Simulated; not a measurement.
# CsSn: a trial structure relaxed, part 2 of 2

Aim: relax CsSn from this start, structure listed in a database for this formula (I4_1/acd, No. 142), and see where it ends.

DFT PBE, scalar-relativistic, plane waves, PAW.

## Step 3: Relaxing cell and atoms

Input file input.yaml:

```yaml
crystal:
  lattice:
    - [-6.1398394075, 6.1398394075, 10.0357775108]
    - [6.1398394075, -6.1398394075, 10.0357775108]
    - [6.1398394075, 6.1398394075, -10.0357775108]
  atoms:
    - { symbol: Cs, position: [0.87968678, 0.37968678, 0.25937356] }
    - { symbol: Cs, position: [0.12968678, 0.37031322, 0.0] }
    - { symbol: Cs, position: [0.37031322, 0.12968678, 0.0] }
    - { symbol: Cs, position: [0.12031322, 0.62031322, 0.74062644] }
    - { symbol: Cs, position: [0.87031322, 0.87031322, 0.24062644] }
    - { symbol: Cs, position: [0.62031322, 0.87968678, 0.5] }
    - { symbol: Cs, position: [0.37968678, 0.12031322, 0.5] }
    - { symbol: Cs, position: [0.62968678, 0.62968678, 0.75937356] }
    - { symbol: Cs, position: [0.125, 0.73368666, 0.10868667] }
    - { symbol: Cs, position: [0.48368666, 0.875, 0.10868667] }
    - { symbol: Cs, position: [0.76631334, 0.375, 0.89131334] }
    - { symbol: Cs, position: [0.625, 0.01631333, 0.89131334] }
    - { symbol: Cs, position: [0.625, 0.51631334, 0.39131334] }
    - { symbol: Cs, position: [0.26631334, 0.375, 0.39131334] }
    - { symbol: Cs, position: [0.98368666, 0.875, 0.60868666] }
    - { symbol: Cs, position: [0.125, 0.23368666, 0.60868666] }
    - { symbol: Sn, position: [0.59409795, 0.25899413, 0.45751954] }
    - { symbol: Sn, position: [0.36342159, 0.69852541, 0.45751954] }
    - { symbol: Sn, position: [0.24100587, 0.90590205, 0.54248046] }
    - { symbol: Sn, position: [0.65590205, 0.61342159, 0.16489618] }
    - { symbol: Sn, position: [0.44852541, 0.49100587, 0.83510382] }
    - { symbol: Sn, position: [0.00899413, 0.05147459, 0.16489618] }
    - { symbol: Sn, position: [0.88657841, 0.84409795, 0.83510382] }
    - { symbol: Sn, position: [0.80147459, 0.13657841, 0.54248046] }
    - { symbol: Sn, position: [0.15590205, 0.99100587, 0.04248046] }
    - { symbol: Sn, position: [0.38657841, 0.55147459, 0.04248046] }
    - { symbol: Sn, position: [0.50899413, 0.34409795, 0.95751954] }
    - { symbol: Sn, position: [0.09409795, 0.63657841, 0.33510382] }
    - { symbol: Sn, position: [0.30147459, 0.75899413, 0.66489618] }
    - { symbol: Sn, position: [0.74100587, 0.19852541, 0.33510382] }
    - { symbol: Sn, position: [0.86342159, 0.40590205, 0.66489618] }
    - { symbol: Sn, position: [0.94852541, 0.11342159, 0.95751954] }
basis:
  ecutwfc: 420
kpoints:
  mp_grid: { grid: [4, 4, 4] }
hamiltonian:
  xc: pbe
scf:
  occupations: { method: gaussian, width: 0.02 }
output:
  forces: true
  stress: true
  eigenvalues: true
  write_density: true
  write_potential: true
  elf: true
  volumetric_format: npy
relax:
  adjacent_minimum: "off"
  f_tol: 0.01
  max_steps: 80
  cell: { stress_tol: 0.05 }
```

On the command line:

```bash
dft run input.yaml --threads 4 --pin off --max-ram 10240MiB --backend cpu --events-out ev --progress --plain --runs-dir out
```

Standard output:

```text
Warning: RAYON_NUM_THREADS=4 ignored (pool sized by the plan → 4); use --threads N
Engine: dft, x86_64-unknown-linux-gnu
Pseudopotentials: kind: paw
Pseudopotential: Cs, paw, valence charge 9, recommended cutoff 420 eV (normal), Cs.paw
Pseudopotential: Sn, paw, valence charge 14, recommended cutoff 420 eV (normal), Sn.paw
Functional definition: PBE
  parameter kappa = 0.804
  parameter beta = 0.06672455060314922
  exchange = pbe_x(kappa = kappa, mu = beta*pi^2/3)
  correlation = pbe_c(beta = beta)
Crystal: 32 atoms, lattice volume = 1513.300 Å³
Basis set: ecut = 420 eV, 29521 PW (Γ), exchange–correlation on 180×180×180 points (8 copies of the dense FFT grid, shifted against one another)
Bands: 221, of which v1, the nominal top of the filled ones, is band 184 counted from 1 (183 counted from 0)
Symmetry: 16 space group operations
Space group: I41/acd (ITA 142), of the structure as read, at distance tolerance 1.1e-4 Å
k-points: 13 of 64
Non-local potential: Cs, projectors of the file, l = 0: 3, l = 1: 2, l = 2: 2, l = 3: 2
Non-local potential: Sn, projectors of the file, l = 0: 2, l = 1: 2, l = 2: 2, l = 3: 2
PAW form: soft (Blöchl's): semilocal exchange-correlation on the pseudo side does not see the compensation charge
PAW one-centre angular grid: Cs, 194 points (default); XC on 64 Gauss nodes
PAW one-centre angular grid: Sn, 590 points (default); XC on 64 Gauss nodes
Initial density: superposition of atomic densities (neutral atoms: chi_scale 0, normalization atom), corrected by the library's trained network
Initial wavefunctions: pseudopotential atomic-orbital guess
Functional: x = pbe(κ = 0.804, μ = 0.2195149727645171), c = pbe(β = 0.06672455060314922)
SCF iter   1: F=—  HF=-187129.914642 eV  |F-HF|=—  |Δ(HF+E_count)|=         —  Δρ=1.66e-3  dr2=1.04e-1  ethr=1.77e-3  ⟨swp⟩=8.0  Hψ=14062  notcnv=0  defer=114
preconditioner: auto → Resta (q_TF=auto, 2.155 Å⁻¹)  ε∞=3.1  [insulator: Δε(μ)=0.793 eV  Ē_g=8.827 eV  σ=0.020 eV  W_gap=1.00  n_scr=270 (ndim 8)  ℏωp=12.7 eV  f_vac=0.028  D(μ)=0.00/eV (n_scr^D=0)  ε∞_Penn≈3.1]
SCF iter   2: F=—  HF=-187129.910389 eV  |F-HF|=—  |Δ(HF+E_count)|=   4.25e-3  Δρ=9.69e-4  dr2=3.91e-2  ethr=2.83e-5  ⟨swp⟩=2.6  Hψ=4951  notcnv=0  defer=400
SCF iter   3: F=—  HF=-187129.913953 eV  |F-HF|=—  |Δ(HF+E_count)|=   3.56e-3  Δρ=2.85e-4  dr2=2.71e-3  ethr=1.06e-5  ⟨swp⟩=2.0  Hψ=3570  notcnv=0  defer=400
SCF iter   4: F=—  HF=-187129.914760 eV  |F-HF|=—  |Δ(HF+E_count)|=   8.08e-4  Δρ=1.02e-4  dr2=3.20e-4  ethr=7.36e-7  ⟨swp⟩=2.3  Hψ=4775  notcnv=0  defer=400
SCF iter   5: F=—  HF=-187129.915195 eV  |F-HF|=—  |Δ(HF+E_count)|=   4.34e-4  Δρ=2.76e-5  dr2=2.92e-5  ethr=8.68e-8  ⟨swp⟩=2.0  Hψ=4326  notcnv=0  defer=400
SCF iter   6: F=—  HF=-187129.915659 eV  |F-HF|=—  |Δ(HF+E_count)|=   4.64e-4  Δρ=1.10e-5  dr2=3.38e-6  ethr=7.93e-9  ⟨swp⟩=2.0  Hψ=4760  notcnv=0  defer=400
SCF iter   7: F=—  HF=-187129.915664 eV  |F-HF|=—  |Δ(HF+E_count)|=   5.81e-6  Δρ=4.94e-6  dr2=4.62e-7  ethr=9.18e-10  ⟨swp⟩=2.2  Hψ=4683  notcnv=0  defer=400
SCF iter   8: F=-187129.915665 eV  HF=-187129.915665 eV  |F-HF|=2.63e-8  |Δ(HF+E_count)|=   3.39e-7  Δρ=1.01e-6  dr2=2.01e-8  ethr=2.72e-11  ⟨swp⟩=20.8  Hψ=28068  notcnv=0
SCF 1 converged in 8 iterations: F = -187129.915665 eV  dr2 = 2.01e-8
relax step   1: F+E_penalty+E_count = -187129.91566468 eV  Δ(F+E_penalty+E_count) = +0.000e0 eV  max|allowed force component| = 2.062e-1 eV/Å  Δτ_max = 0.0000 Å  P = +0.444 GPa  Ω = 1513.300 Å³  (8 SCF iters, dr2 threshold 1.00e-7 eV, accepted)
[... 13 lines left out ...]
relax step   2: F+E_penalty+E_count = -187129.96872693 eV  Δ(F+E_penalty+E_count) = -5.306e-2 eV  max|allowed force component| = 7.414e-2 eV/Å  Δτ_max = 0.0230 Å  P = +0.029 GPa  Ω = 1528.197 Å³  energy of the carried Pulay correction = -7.807e-4 eV  (5 SCF iters, dr2 threshold 2.66e-6 eV, accepted)
[... 10 lines left out ...]
relax step   3: F+E_penalty+E_count = -187129.97812703 eV  Δ(F+E_penalty+E_count) = -9.400e-3 eV  max|allowed force component| = 1.392e-2 eV/Å  Δτ_max = 0.0083 Å  P = +0.048 GPa  Ω = 1534.815 Å³  energy of the carried Pulay correction = -1.125e-3 eV  (5 SCF iters, dr2 threshold 3.44e-7 eV, accepted)
[... 13 lines left out ...]
relax step   4: F+E_penalty+E_count = -187129.97981637 eV  Δ(F+E_penalty+E_count) = -1.689e-3 eV  max|allowed force component| = 2.397e-3 eV/Å  Δτ_max = 0.0041 Å  P = +0.011 GPa  Ω = 1542.907 Å³  energy of the carried Pulay correction = -1.544e-3 eV  (7 SCF iters, dr2 threshold 1.21e-8 eV, accepted)
[... 10 lines left out ...]
relax step   5: F+E_penalty+E_count = -187129.98130966 eV  Δ(F+E_penalty+E_count) = -1.493e-3 eV  max|allowed force component| = 2.400e-3 eV/Å  Δτ_max = 0.0000 Å  P = +0.010 GPa  Ω = 1542.907 Å³  stress off target by 1.37e-2 GPa  SCF on the basis re-selected at this cell (its energy is not comparable with the rows above)  (5 SCF iters)
basis re-selected at this cell: Δ(F+E_penalty+E_count) = -1.493e-3 eV, ΔP = -0.000 GPa vs the last step (what re-selecting the basis moved, of the pressure what is left beyond the Pulay correction that the steps carried, after the strain that the cell walked since its last selection, with what the two solves' SCF thresholds leave and, on support functions, any second-order correction that the steps lacked; it is no measure of the basis error at this ecutwfc). This SCF's stress stands 1.37e-2 GPa from its target on what of the cell is left free (relax.cell.stress_tol is 5.00e-2 GPa) and its largest allowed force component is 2.40e-3 eV/Å (relax.f_tol is 1.00e-2 eV/Å): within both
SCF converged after 5 iterations
Free energy (F): -187129.981310 eV
Harris-Foulkes:  -187129.981310 eV  (|F-HF|=5.82e-11)
Internal energy: -187129.981310 eV  (E = F + TS)
E sigma→0 (E₀):  -187129.981310 eV
Fermi energy:    6.023972 eV
--- Per-component energies (eV) ---
  E_band       = -3088.626306
  E_kinetic    = 5260.283743
  E_local      = -29344.658552  (includes V_loc(G=0)·N_el)
  E_nonlocal   = -36.203839
  E_hartree    = 15304.320433
  E_xc         = -8904.190204
  E_vxc        = -3552.916381  (∫ρ·V_xc dr)
  E_paw        = -147252.027742  (= ΣΔE_a)
  E_vpaw       = -6023.771955  (= ΣTr[D̂ρ^β])
  E_aug_tail   = -0.000029  (compensation charges beyond the density's cutoff)
  E_ewald      = -22157.505120
  E_smearing   = -0.000000  (= −TS)
  E_closure    = 0.000000  (closes the sum)
  Σ components = -187129.981310   (vs F -187129.981310, Δ=0.00e0)
--- Forces (eV/Å), atoms counted from 1 ---
  atom   1  Cs    -0.00183078    -0.00183078     0.00000000
  atom   2  Cs     0.00183078    -0.00183078     0.00000000
  atom   3  Cs    -0.00183078     0.00183078     0.00000000
  atom   4  Cs     0.00183078     0.00183078     0.00000000
  atom   5  Cs     0.00183078     0.00183078     0.00000000
  atom   6  Cs    -0.00183078     0.00183078     0.00000000
  atom   7  Cs     0.00183078    -0.00183078     0.00000000
  atom   8  Cs    -0.00183078    -0.00183078     0.00000000
  atom   9  Cs     0.00240033     0.00000000    -0.00000000
  atom  10  Cs     0.00000000     0.00240033    -0.00000000
  atom  11  Cs    -0.00000000    -0.00240033    -0.00000000
  atom  12  Cs    -0.00240033     0.00000000     0.00000000
  atom  13  Cs    -0.00240033     0.00000000     0.00000000
  atom  14  Cs     0.00000000    -0.00240033     0.00000000
  atom  15  Cs     0.00000000     0.00240033     0.00000000
  atom  16  Cs     0.00240033     0.00000000     0.00000000
  atom  17  Sn     0.00229951    -0.00190239    -0.00198953
  atom  18  Sn    -0.00190239     0.00229951     0.00198953
  atom  19  Sn     0.00190239    -0.00229951     0.00198953
  atom  20  Sn     0.00229951     0.00190239     0.00198953
  atom  21  Sn    -0.00229951    -0.00190239     0.00198953
  atom  22  Sn     0.00190239     0.00229951    -0.00198953
  atom  23  Sn    -0.00190239    -0.00229951    -0.00198953
  atom  24  Sn    -0.00229951     0.00190239    -0.00198953
  atom  25  Sn    -0.00229951     0.00190239     0.00198953
  atom  26  Sn     0.00190239    -0.00229951    -0.00198953
  atom  27  Sn    -0.00190239     0.00229951    -0.00198953
  atom  28  Sn    -0.00229951    -0.00190239    -0.00198953
  atom  29  Sn     0.00229951     0.00190239    -0.00198953
  atom  30  Sn    -0.00190239    -0.00229951     0.00198953
  atom  31  Sn     0.00190239     0.00229951     0.00198953
  atom  32  Sn     0.00229951    -0.00190239     0.00198953
  max |Σ_I F_I| component: 2.60e-18 eV/Å
--- Stress (GPa, compression-positive) ---
        0.013702       0.000000       0.000000
        0.000000       0.013702       0.000000
       -0.000000      -0.000000       0.003771
  P = ⅓ Tr σ = 0.0104 GPa (0.104 kbar)
--- Band table (eV; the first three rows and the last of 13) ---
  k-point 0: bands = ["-17.1915", "-17.1833", "-17.1824", "-17.1823", "-17.1590", "-17.1590", "-17.1555", "-17.1555", "-16.9423", "-16.9410", "-16.9410", "-16.9405", "-16.9401", "-16.9374", "-16.9374", "-16.9341", "-15.0627", "-15.0626", "-15.0626", "-15.0623", "-14.9921", "-14.9920", "-14.9919", "-14.9919", "-14.9859", "-14.9859", "-14.9857", "-14.9857", "-14.9846", "-14.9846", "-14.9845", "-14.9845", "-14.9839", "-14.9839", "-14.9839", "-14.9839", "-14.9751", "-14.9749", "-14.9743", "-14.9741", "-14.8742", "-14.8742", "-14.8741", "-14.8741", "-14.8739", "-14.8739", "-14.8738", "-14.8738", "-14.8728", "-14.8727", "-14.8725", "-14.8724", "-14.8205", "-14.8204", "-14.8203", "-14.8203", "-14.8189", "-14.8189", "-14.8189", "-14.8189", "-14.8188", "-14.8188", "-14.8187", "-14.8187", "-14.8138", "-14.8138", "-14.8137", "-14.8135", "-14.8101", "-14.8101", "-14.8100", "-14.8098", "-14.8044", "-14.8044", "-14.8043", "-14.8042", "-14.8037", "-14.8037", "-14.8036", "-14.8036", "-14.8035", "-14.8035", "-14.8035", "-14.8035", "-14.7396", "-14.7396", "-14.7396", "-14.7396", "-14.7393", "-14.7393", "-14.7392", "-14.7392", "-14.7320", "-14.7318", "-14.7311", "-14.7309", "-4.4288", "-4.4190", "-4.3909", "-4.3578", "-4.3497", "-4.2712", "-4.2021", "-4.2021", "-4.1569", "-4.1569", "-4.1130", "-4.1037", "-4.1037", "-4.0967", "-4.0967", "-4.0763", "-4.0751", "-4.0661", "-4.0542", "-4.0542", "-4.0106", "-4.0106", "-3.9766", "-3.9635", "-3.9421", "-3.8468", "-3.8266", "-3.7951", "-3.7951", "-3.7785", "-3.7785", "-3.7729", "-3.7717", "-3.7678", "-3.7310", "-3.7295", "-3.7067", "-3.6954", "-3.6932", "-3.6932", "-3.6639", "-3.6639", "-3.6568", "-3.6416", "-3.6416", "-3.6386", "-3.6386", "-3.6081", "-3.0254", "-2.8609", "-2.7632", "-2.6999", "0.1882", "0.2130", "0.2130", "0.2408", "0.2408", "0.2559", "0.2784", "0.2784", "0.2964", "0.3278", "0.3278", "0.3509", "3.4890", "4.1853", "4.3836", "4.4015", "4.4542", "4.5066", "4.5066", "4.6251", "4.6251", "4.6914", "4.6940", "4.7737", "4.7737", "4.9506", "4.9557", "5.0456", "5.0862", "5.1294", "5.1602", "5.1602", "5.2278", "5.2279", "5.4377", "5.6404", "6.4076", "6.8053", "6.8053", "6.9436", "6.9436", "7.1042", "7.1042", "7.2373", "7.3508", "7.4829", "7.5652", "7.5652", "7.5739", "7.6114", "7.6228", "7.7662", "7.7662", "7.8375", "7.8375", "7.9112", "7.9451", "7.9451", "8.0139", "8.0275", "8.1064", "8.2798", "8.4092", "8.4221", "8.4556", "8.4556", "8.5541", "8.6745", "8.6745", "8.8136", "8.8246", "8.8246", "9.0053"]
[... 3 lines left out ...]
--- Relaxed structure (4 steps of the walk, 4 accepted, 1 SCFs on fresh bases) ---
  F+E_penalty+E_count = -187129.98130966 eV   max|allowed force component| = 2.400e-3 eV/Å   (the final SCF, on the basis selected at the relaxed cell)
  cell:  # Å, volume = 1542.9075 Å³
    - [-6.180102536422538, 6.180102536422538, 10.099236313235027]
    - [6.180102536422538, -6.180102536422538, 10.099236313235027]
    - [6.180102536422538, 6.180102536422538, -10.099236313235027]
  atoms:
    - { symbol: Cs, position: [0.8790917473280748, 0.3790917473280748, 0.25818349465614954] }
    - { symbol: Cs, position: [0.1290917473280748, 0.37090825267192523, 2.7755575615628914e-17] }
    - { symbol: Cs, position: [0.37090825267192523, 0.1290917473280748, 2.7755575615628914e-17] }
    - { symbol: Cs, position: [0.12090825267192518, 0.6209082526719253, 0.7418165053438505] }
    - { symbol: Cs, position: [0.8709082526719252, 0.8709082526719252, 0.24181650534385044] }
    - { symbol: Cs, position: [0.6209082526719253, 0.8790917473280748, 0.5000000000000001] }
    - { symbol: Cs, position: [0.37909174732807477, 0.12090825267192525, 0.5000000000000001] }
    - { symbol: Cs, position: [0.6290917473280748, 0.6290917473280748, 0.7581834946561496] }
    - { symbol: Cs, position: [0.125, 0.7347817698429706, 0.10978176984297061] }
    - { symbol: Cs, position: [0.4847817698429707, 0.8750000000000001, 0.10978176984297061] }
    - { symbol: Cs, position: [0.7652182301570296, 0.37500000000000006, 0.8902182301570295] }
    - { symbol: Cs, position: [0.6250000000000001, 0.015218230157029514, 0.8902182301570296] }
    - { symbol: Cs, position: [0.625, 0.5152182301570294, 0.3902182301570294] }
    - { symbol: Cs, position: [0.2652182301570294, 0.37500000000000006, 0.3902182301570294] }
    - { symbol: Cs, position: [0.9847817698429704, 0.875, 0.6097817698429706] }
    - { symbol: Cs, position: [0.12499999999999994, 0.23478176984297056, 0.6097817698429706] }
    - { symbol: Sn, position: [0.5931578436821612, 0.25907969261067604, 0.45712936413254457] }
    - { symbol: Sn, position: [0.3639715204503835, 0.6980496715218687, 0.45712936413254457] }
    - { symbol: Sn, position: [0.24092030738932413, 0.9068421563178387, 0.5428706358674553] }
    - { symbol: Sn, position: [0.6568421563178386, 0.6139715204503833, 0.16592184892851458] }
    - { symbol: Sn, position: [0.4480496715218688, 0.49092030738932413, 0.8340781510714854] }
    - { symbol: Sn, position: [0.009079692610675948, 0.051950328478131254, 0.16592184892851458] }
    - { symbol: Sn, position: [0.8860284795496167, 0.8431578436821614, 0.8340781510714854] }
    - { symbol: Sn, position: [0.8019503284781312, 0.1360284795496166, 0.5428706358674553] }
    - { symbol: Sn, position: [0.1568421563178387, 0.9909203073893242, 0.04287063586745549] }
    - { symbol: Sn, position: [0.38602847954961667, 0.5519503284781313, 0.04287063586745534] }
    - { symbol: Sn, position: [0.509079692610676, 0.3431578436821614, 0.9571293641325447] }
    - { symbol: Sn, position: [0.0931578436821613, 0.6360284795496167, 0.3340781510714855] }
    - { symbol: Sn, position: [0.3019503284781313, 0.7590796926106761, 0.6659218489285147] }
    - { symbol: Sn, position: [0.740920307389324, 0.1980496715218688, 0.3340781510714855] }
    - { symbol: Sn, position: [0.8639715204503833, 0.4068421563178387, 0.6659218489285147] }
    - { symbol: Sn, position: [0.9480496715218689, 0.11397152045038333, 0.9571293641325449] }
```

Run time: 5.7 min. Hardware: 4 threads of Intel Xeon 6975P-C (Granite Rapids), shared host; peak memory 8.2 GiB.

The steps of the relaxation:

```
step  E - E(step 1) (eV/cell)  largest force component (eV/Å)  pressure (GPa)  volume (Å³)
   1                   0.0000                          0.2062            0.44      1513.30
   2                  -0.0531                          0.0741            0.03      1528.20
   3                  -0.0625                          0.0139            0.05      1534.82
   4                  -0.0642                          0.0024            0.01      1542.91
   5                  -0.0656                          0.0024            0.01      1542.91
```

Step 1 is the start. Step 5 repeats the geometry before it on a plane-wave basis chosen anew for that cell, so its energy need not be comparable with the rows above.

|  | before | after | change |
| --- | --- | --- | --- |
| a (Å) | 13.271 | 13.356 | +0.6 % |
| b (Å) | 13.271 | 13.356 | +0.6 % |
| c (Å) | 13.271 | 13.356 | +0.6 % |
| γ (°) | 81.73 | 81.75 | 0.0 % |
| volume (Å³/atom) | 47.29 | 48.22 | +2.0 % |
| shortest distance (Å) | 2.957 | 2.996 | +1.3 % |
| space group (0.01 Å) | I4_1/acd | I4_1/acd | same |

The run keeps the 16 symmetry operations of the start, so it could not have lowered the symmetry.

Density in a lattice plane of the grid's cell (edges 13.36 and 13.36 Å, at 0.121 of the third edge), which holds Cs and Sn.

Values in e/Å³, 12 rows by 12 columns:
```
0.34 0.04 0.02 0.26 0.96 0.13 0.02 0.21 0.21 0.03 0.20 4.78
0.03 0.01 0.01 0.04 0.03 0.02 0.03 0.03 0.01 0.03 0.12 0.12
0.01 0.01 0.01 0.02 0.02 0.02 0.01 0.01 0.01 0.02 0.02 0.02
0.03 0.01 0.03 0.03 0.02 0.03 0.03 0.01 0.01 0.03 0.10 0.10
0.03 0.14 0.15 0.02 0.11 0.88 0.24 0.01 0.03 0.29 3.45 0.20
0.08 0.33 0.06 0.05 1.05 0.91 0.09 0.04 0.14 4.00 1.31 0.06
0.05 0.04 0.03 0.17 0.88 0.14 0.05 0.11 0.16 0.26 0.12 0.03
0.05 0.14 0.08 0.05 0.03 0.03 0.10 0.11 0.15 0.51 0.13 0.02
0.48 0.63 0.09 0.06 0.03 0.03 0.06 0.08 0.51 0.43 0.05 0.05
0.77 0.17 0.13 0.11 0.03 0.03 0.04 0.08 0.14 0.05 0.02 0.15
0.25 0.16 0.14 0.05 0.13 0.75 0.15 0.03 0.05 0.05 0.03 0.13
3.83 0.15 0.04 0.08 0.94 1.09 0.06 0.06 0.42 0.10 0.06 1.07
```
Columns run along the first of these edges and rows up along the second, over one cell in 12 and 12 even steps from the bottom left corner. Atoms in the plane (fractional): Cs at (0.37, 0.00), Cs at (0.38, 0.50), Sn at (0.95, 0.96).

ELF in the same plane.

Ten even steps from ' ' (0.01) to '@' (0.88):
```
--++**==..  %%@@**%%@@--  ..##@@@@**  ::++--    
++**--..  ::%%@@@@##..    ..**##++....**++--::--
==..      ..====..          ....    ==####++++**
                                  ..--++**++--..
              ....                    ....      
::            ....                    ..--++++++
==                  ..----..      ..==******####
..  ==**==..    ..##@@@@%%::    ::++**==--==****
  ++%%%%++    --@@@@##@@%%    ==**++--    --**::
--%%@@##::  ..@@##  ++@@--  ==****--..  --==--  
--**==..    ++@@##%%@@--  ++****++------++++..  
      ::..  ==@@@@%%..  ++**++++====++****==    
..==####++..  ....    ==**++============**==    
##**++**++--....    ::++**++====------==**::  ==
==--====++==++==::  ..======++++======##==  ==**
------====++**++::    ....--++**++**##==  ::**==
----======++**++..    ..  ..++####++..    ++**==
++====++++****....##@@%%--  ::::        ..==****
----++****++..--@@@@%%@@++    ..==**==  ..==++--
..--****++  ::@@++  %%@@::  ::%%@@@@==  --==--  
```
Columns run along the first of these edges and rows up along the second, over one cell in 24 and 20 even steps from the bottom left corner. Atoms in the plane (fractional): Cs at (0.37, 0.00), Cs at (0.38, 0.50), Sn at (0.95, 0.96).

Both are smooth fields of the valence electrons: close to the nuclei they are not physical.

Outside the cores ELF peaks at 0.70 beside Sn, off the lines to its neighbours, 1.6 Å from Sn; 0.60 between the atoms, 1.7 Å from Sn.

## Step 4: Results

The summary covers parts 1 to 2. Changes of volume or cell count from the first structure of part 1.

Formation energies count from the elements, computed with the same settings in runs not shown here.

| quantity | value |
| --- | --- |
| cell (conventional) | a = 12.360 Å, b = 12.360 Å, c = 20.198 Å, α = 90.00°, β = 90.00°, γ = 90.00° |
| space group | I4_1/acd (No. 142) |
| volume | 48.22 Å³/atom |
| gap on the mesh | 0.77 eV |
| formation energy from the elements | -0.324 eV/atom |

**Reading.** The space group stayed I4_1/acd, and from the first guess the volume went from 47.29 to 48.22 Å³/atom. With -0.32 eV/atom it lies under the elements, which doesn't yet make it stable against other compounds of them.

These are semilocal Kohn-Sham gaps, which aren't the measured quantity. Such gaps usually fall short of the measured ones.
